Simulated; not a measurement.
**Hf (Im-3m): convergence test of the k-point mesh in Python**

How fine a k-point mesh does Hf (Im-3m) need? The task is a convergence test of the k-point mesh, for Hf (Im-3m).

All numbers are computed with an electronic-structure code through its Python package. Level of theory: DFT PBE, plane waves, PAW.

## (1) The system

The structure is cubic, space group Im-3m (No. 229). The conventional cell has a = 3.610 Å, b = 3.610 Å, c = 3.610 Å, α = 90.00°, β = 90.00°, γ = 90.00°. Hf (site symmetry m-3m) is surrounded by 8 Hf at 3.13 Å.

No structure file is read: the coordinates are typed or built in the script.

## (2) Script

run_kconv.py reads:

```python
"""Convergence of Hf with the k-point mesh."""

import warnings

import dft as az
import matplotlib.pyplot as plt

warnings.simplefilter("ignore", az.DeckWarning)

lattice = az.Lattice.of(
    (-1.805, 1.805, 1.805),
    (1.805, -1.805, 1.805),
    (1.805, 1.805, -1.805),
)
sites = [
    ("Hf", (0.0, 0.0, 0.0)),
]
xtal = az.Crystal(lattice=lattice)
for symbol, position in sites:
    xtal = xtal.atom(symbol, position)

calculation = (
    xtal.calculation()
    .functional(az.Functional.PBE)
    .basis(450)  # cutoff of the orbital basis
    .occupations(az.OccupationsMethod.FERMI_DIRAC, width=0.1)
)

rows = []
for value in [0.8, 0.6, 0.5, 0.4, 0.33]:
    data = calculation.kpoints(spacing=value).run(threads=1).report
    rows.append((value, data["free_energy_ev"] / len(data["lattice"]["sites"]), data["n_iterations"], data["n_kpoints"]))

print("spacing (1/A)   F/atom (eV)    iterations      k-points")
for row in rows:
    print(f"{str(row[0]):>12s}  {row[1]:12.5f}  {row[2]:12d}  {row[3]:12d}")

# differences from the last row
for row in rows[:-1]:
    shift = 1000 * (row[1] - rows[-1][1])
    print(f"{row[0]}: {shift:+.2f} meV/atom" + ("  (within 5 meV)" if abs(shift) < 5 else ""))
plt.figure(figsize=(4.5, 3))
plt.plot([str(row[0]) for row in rows], [1000 * (row[1] - rows[-1][1]) for row in rows], "o-")
plt.xlabel("spacing (1/A)")
plt.ylabel("F - F(last) (meV/atom)")
plt.tight_layout()
plt.savefig("kconv.png", dpi=100)
```

## (3) The run

Command:

```sh
$ python run_kconv.py
```

The log of the run:

```text
spacing (1/A)   F/atom (eV)    iterations      k-points
         0.8  -15721.25512             6             8
         0.6  -15721.20977             6            10
         0.5  -15721.20977             6            10
         0.4  -15721.19350             6            20
        0.33  -15721.20126             6            29
0.8: -53.86 meV/atom
0.6: -8.51 meV/atom
0.5: -8.51 meV/atom
0.4: +7.76 meV/atom
```

It took 3.3 s on 1 thread of Arm Neoverse V1, shared host; peak memory 0.37 GiB.

## (4) The runs side by side

From the records of these 5 runs:

```csv
run,k spacing,energy from run 5 (meV/atom),SCF cycles,CPU time (s)
1,0.8,-53.86,6,0.35
2,0.6,-8.51,6,0.29
3,0.5,-8.51,6,0.29
4,0.4,7.76,6,0.43
5,0.33,0.00,6,0.56
```

Energies are free energies F = E - TS of the smeared occupations. 

## (5) Outcome

| quantity | value |
| --- | --- |
| runs compared | 5 |
| last run but one, from the last | +7.76 meV/atom |
| within 5 meV/atom of the last run from | no earlier run |

The last two runs still differ by 7.8 meV/atom, so the sweep hasn't reached convergence. The error takes both signs: k-point sampling isn't variational, and a metal's Fermi surface makes it slow. Caveats:
- A Fermi-Dirac width this large means warm electrons, whose thermal share enters the free energy.
- Spin-orbit coupling, which matters for elements this heavy, is left out.
- This isn't the structure that Hf takes at ambient conditions.
- Shifts are counted from the finest mesh, which is itself no proven limit.
